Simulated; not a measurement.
**AgBr: stress in a strained cell**

Aim: deform AgBr (zz strain of +3 %) and compute stress, forces and field gradients with LAPW, PAW and all-electron datasets made for the crystal.

Computed with an electronic-structure code (DFT LDA, scalar-relativistic, unless a step's input says otherwise).

### 1 The starting structure

The structure is cubic, space group Fm-3m (No. 225). Conventional cell: a = 5.772 Å, b = 5.772 Å, c = 5.772 Å, α = 90.00°, β = 90.00°, γ = 90.00°. Ag (site symmetry m-3m) has 6 Br at 2.89 Å as nearest neighbours. Br (site symmetry m-3m) is surrounded by 6 Ag at 2.89 Å.

Structure file:

```
CELL_PARAMETERS angstrom
0.00000 2.88605 2.88605
2.88605 0.00000 2.88605
2.88605 2.88605 0.00000
ATOMIC_POSITIONS crystal
Ag 0.50000 0.50000 0.50000
Br 0.00000 0.00000 0.00000
```

Atoms are numbered in the order of the input: Ag1, Br2.

### 2 After the deformation

Space group Fm-3m before, I4/mmm after.

### 3 Full-potential LAPW

Contents of input.yaml:

```yaml
crystal:
  lattice:
    - [0.0, 2.88605, 2.9726315]
    - [2.88605, 0.0, 2.9726315]
    - [2.88605, 2.88605, 0.0]
  atoms:
    - { symbol: Ag, position: [0.5, 0.5, 0.5] }
    - { symbol: Br, position: [0.0, 0.0, 0.0] }
kpoints:
  mp_grid: { grid: [7, 7, 7] }
  band_path:
    path:
      - [0.0, 0.0, 0.0]
      - [0.0, 0.5, 0.5]
      - [0.25, 0.75, 0.5]
      - [0.0, 0.5, 0.0]
      - [0.0, 0.0, 0.0]
      - [0.5, 0.5, 0.0]
      - [0.3678244886, 0.6321755114, 0.0]
      - [-0.3678244886, 0.3678244886, 0.0]
      - [0.0, 0.0, 0.0]
    npoints: 5
scf:
  occupations: { method: fermi_dirac, width: 0.03 }
hamiltonian:
  xc: lda
  pseudopotentials: { kind: all_electron, lapw: { basis_error: 0.0005 } }
output:
  forces: true
  stress: true
  eigenvalues: true
```

The run is started by

```console
$ dft run input.yaml --threads 1 --pin off --max-ram 3072MiB --backend cpu --events-out ev --progress --plain --runs-dir out
```

The log of the run, cut to the lines that bear on the results:

```text
LAPW: plane waves up to 7.753 Å⁻¹, error target 5.0e-4 eV per atom; small_component_spin mean_spin; Br in spheres of 1.364 Å, 25 of its electrons in bands, Dirac shells []; Ag in spheres of 1.522 Å, 19 of its electrons in bands, Dirac shells []
[...]
Pseudopotentials: kind: all_electron
Pseudopotential: Ag, LAPW, valence charge 19, Koelling and Harmon's equation, gaussian nucleus
Pseudopotential: Br, LAPW, valence charge 25, Koelling and Harmon's equation, gaussian nucleus
Functional definition: SPW92
[...]
Crystal: 2 atoms, lattice volume = 49.520 Å³
Basis set: ecut = 229.03519596001036 eV, 371 PW (Γ), exchange–correlation at level 2
Bands: 27, of which v1, the nominal top of the filled ones, is band 22 counted from 1 (21 counted from 0)
Symmetry: 16 space group operations
Space group: I4/mmm (ITA 139), of the structure as read, at distance tolerance 3.7e-5 Å
k-points: 40 of 343
[...]
SCF iter   1: F=—  HF=-215360.450701 eV  |F-HF|=—  |Δ(HF+E_count)|=         —  Δρ=1.35e-2  dr2=1.94e-1  ethr=4.39e-4  ⟨swp⟩=2.6  Hψ=6915  notcnv=0
[...]
SCF iter   7: F=-215360.334088 eV  HF=-215360.334088 eV  |F-HF|=8.73e-10  |Δ(HF+E_count)|=   1.59e-8  Δρ=3.22e-6  dr2=3.34e-9  ethr=6.79e-10  ⟨swp⟩=2.0  Hψ=3121  notcnv=0
[...]
NSCF: frozen V_eff on 41 k-points
SCF converged after 7 iterations
Free energy (F): -215360.334088 eV
[...]
E sigma→0 (E₀):  -215360.334078 eV
Entropy (-TS):   -0.000019 eV (-0.010 meV/atom)
Fermi energy:    9.148762 eV
[...]
--- Forces (eV/Å), atoms counted from 1 ---
  atom   1  Ag     0.00000000     0.00000000     0.00000000
  atom   2  Br     0.00000000     0.00000000     0.00000000
[...]
--- Stress (GPa, compression-positive) ---
       -5.670677       0.000000       0.000000
        0.000000      -5.670677       0.000000
        0.000000       0.000000      -5.830829
  P = ⅓ Tr σ = -5.7241 GPa (-57.241 kbar)
--- Band table (eV; the first three rows and the last of 40) ---
  k-point 0: bands = ["-221.8852", "-157.9003", "-157.9003", "-157.8866", "-80.9114", "-51.7594", "-51.7586", "-51.7483", "-51.7483", "-51.7454", "-44.5082", "-44.5082", "-44.5046", "-5.9548", "6.1913", "6.2223", "6.2401", "6.2556", "6.2556", "7.0940", "7.0940", "7.1981", "9.2958", [...]
[...]
```

It took 11 s on 1 thread of Arm Neoverse V2, shared host; peak memory 0.33 GiB.

Result: pressure -5.72 GPa; gap 0.30 eV, indirect from N to Γ.

### 4 Frozen-core PAW

Contents of input.yaml:

```yaml
crystal:
  lattice:
    - [0.0, 2.88605, 2.9726315]
    - [2.88605, 0.0, 2.9726315]
    - [2.88605, 2.88605, 0.0]
  atoms:
    - { symbol: Ag, position: [0.5, 0.5, 0.5] }
    - { symbol: Br, position: [0.0, 0.0, 0.0] }
kpoints:
  mp_grid: { grid: [7, 7, 7] }
scf:
  occupations: { method: fermi_dirac, width: 0.03 }
hamiltonian:
  xc: lda
  pseudopotentials: { kind: paw }
output:
  forces: true
  stress: true
  eigenvalues: true
  efg: { contact_densities: true }
```

The run is started by

```console
$ dft run input.yaml --threads 1 --pin off --max-ram 3072MiB --backend cpu --events-out ev --progress --plain --runs-dir out
```

The log of the run, cut to the lines that bear on the results:

```text
Ag: output.efg is read without spin–orbit coupling, which moves field gradients at and beside such atoms by some per cent and up to a factor of two; PAW files take it under magnetization.noncollinear and magnetization.spin_orbit
[...]
Pseudopotentials: kind: paw
Pseudopotential: Ag, paw, valence charge 19, recommended cutoff 420 eV (normal)
Pseudopotential: Br, paw, valence charge 7, recommended cutoff 420 eV (normal)
[... 1 set-up line as earlier in the session ...]
[...]
Crystal: 2 atoms, lattice volume = 49.520 Å³
Basis set: ecut = 420 eV, 949 PW (Γ)
Bands: 17, of which v1, the nominal top of the filled ones, is band 13 counted from 1 (12 counted from 0)
[... 2 set-up lines as earlier in the session ...]
k-points: 40 of 343
[...]
  atom   1  Ag     0.00000000     0.00000000     0.00000000
  atom   2  Br    -0.00000000     0.00000000    -0.00000000
[...]
--- Stress (GPa, compression-positive) ---
       -5.677124       0.000000       0.000000
        0.000000      -5.677124       0.000000
        0.000000       0.000000      -5.834652
  P = ⅓ Tr σ = -5.7296 GPa (-57.296 kbar)
--- PAW observables at the nuclei: V_zz in 10²¹ V/m², potentials from the cell's mean, atoms counted from 1 ---
  atom   1  Ag V_zz =    +1.172783   η = 0.0000   by run symmetry: allowed
            electrostatic potential = -7475.292197 V   contact ρ = 944488.418644 e/Å³
  atom   2  Br V_zz =    -3.152196   η = 0.0000   by run symmetry: allowed
            electrostatic potential = -4909.427079 V   contact ρ = 291871.909639 e/Å³
--- Band table (eV; the first three rows and the last of 40) ---
  k-point 0: bands = ["-82.7182", "-46.3081", "-46.3081", "-46.3041", "-7.7374", "4.4103", "4.4411", "4.4592", "4.4747", "4.4747", "5.3119", "5.3119", "5.4159", "7.5132", "16.9156", "17.0119", "17.0119"]
[...]
```

It took 2.6 s on 1 thread of Arm Neoverse V2, shared host; peak memory 0.34 GiB.

This run gives: pressure -5.73 GPa; gap on the k mesh 0.38 eV (an odd mesh misses the zone boundary); Vzz Ag1 1.17 (η = 0.00), Br2 -3.15 (η = 0.00) (10²¹ V/m²).

### 5 All-electron PAW on datasets made for the crystal

input.yaml, as its differences from that of step 4:

```diff
@@ -14,3 +14,3 @@
   xc: lda
-  pseudopotentials: { kind: paw }
+  pseudopotentials: { kind: all_electron, datasets: crystal }
 output:
```

The run is started by

```console
$ dft run input.yaml --threads 1 --pin off --max-ram 3072MiB --backend cpu --events-out ev --progress --plain --runs-dir out
```

The log of the run, cut to the lines that bear on the results:

```text
[...]
Ag: output.efg is read without spin–orbit coupling, which moves field gradients at and beside such atoms by some per cent and up to a factor of two; PAW files take it under magnetization.noncollinear and magnetization.spin_orbit
[...]
[... 1 set-up line as earlier in the session ...]
Pseudopotential: Ag, paw, valence charge 19, recommended cutoff 240 eV (normal), Koelling and Harmon's equation, gaussian nucleus
Pseudopotential: Br, paw, valence charge 7, recommended cutoff 240 eV (normal), Koelling and Harmon's equation, gaussian nucleus
[... 1 set-up line as earlier in the session ...]
[...]
Crystal: 2 atoms, lattice volume = 49.520 Å³
Basis set: ecut = 240 eV, 411 PW (Γ)
Bands: 13, of which v1, the nominal top of the filled ones, is band 9 counted from 1 (8 counted from 0)
[... 2 set-up lines as earlier in the session ...]
[...]
  atom   1  Ag     0.00000000     0.00000000     0.00000000
  atom   2  Br    -0.00000000     0.00000000     0.00000000
[...]
--- Stress (GPa, compression-positive) ---
       -5.669450       0.000000       0.000000
        0.000000      -5.669450       0.000000
        0.000000      -0.000000      -5.830119
  P = ⅓ Tr σ = -5.7230 GPa (-57.230 kbar)
  It holds what live shells' own plane waves past their cutoff add
--- PAW observables at the nuclei: V_zz in 10²¹ V/m², potentials from the cell's mean, atoms counted from 1 ---
  atom   1  Ag V_zz =    +1.174119   η = 0.0000   by run symmetry: allowed
            electrostatic potential = -7471.128608 V   contact ρ = 944469.446057 e/Å³
  atom   2  Br V_zz =    -3.167243   η = 0.0000   by run symmetry: allowed
            electrostatic potential = -4905.436892 V   contact ρ = 291940.681540 e/Å³
--- Band table (eV; the first three rows and the last of 40) ---
  k-point 0: bands = ["-5.9549", "6.1915", "6.2222", "6.2402", "6.2558", "6.2558", "7.0940", "7.0940", "7.1980", "9.2958", "18.7009"]
[...]
```

Wall time 4.2 s (1 thread of Arm Neoverse V2, shared host); peak memory 0.45 GiB.

In short: pressure -5.72 GPa; gap on the k mesh 0.38 eV (an odd mesh misses the zone boundary); Vzz Ag1 1.17 (η = 0.00), Br2 -3.17 (η = 0.00) (10²¹ V/m²).

### 6 Stress and forces compared

Stress (GPa, compression positive):

```
          method     xx     yy     zz    yz    xz    xy
            LAPW  -5.67  -5.67  -5.83  0.00  0.00  0.00
             PAW  -5.68  -5.68  -5.83  0.00  0.00  0.00
crystal datasets  -5.67  -5.67  -5.83  0.00  0.00  0.00
```

| method | pressure (GPa) | gap on the k mesh (eV) | Vzz Ag1 (10²¹ V/m²) | Vzz Br2 (10²¹ V/m²) | SCF cycles, all passes |
| --- | --- | --- | --- | --- | --- |
| LAPW | -5.72 | 0.38 | – | – | 7 |
| PAW | -5.73 | 0.38 | 1.17 | -3.15 | 6 |
| crystal datasets | -5.72 | 0.38 | 1.17 | -3.17 | 8 |

### 7 Results

| quantity | value |
| --- | --- |
| pressure | LAPW -5.72, PAW -5.73, crystal datasets -5.72 GPa |
| largest shear or deviatoric stress (LAPW) | 0.11 GPa |

The largest part of the stress beyond the pressure is 0.11 GPa in size, in the zz component; the atoms are carried along and not relaxed. No run of the undeformed cell stands beside it, so the pressure holds what the given cell had before the change. PAW: stress within 0.01 GPa of LAPW. Crystal datasets: stress within 0.01 GPa of LAPW.
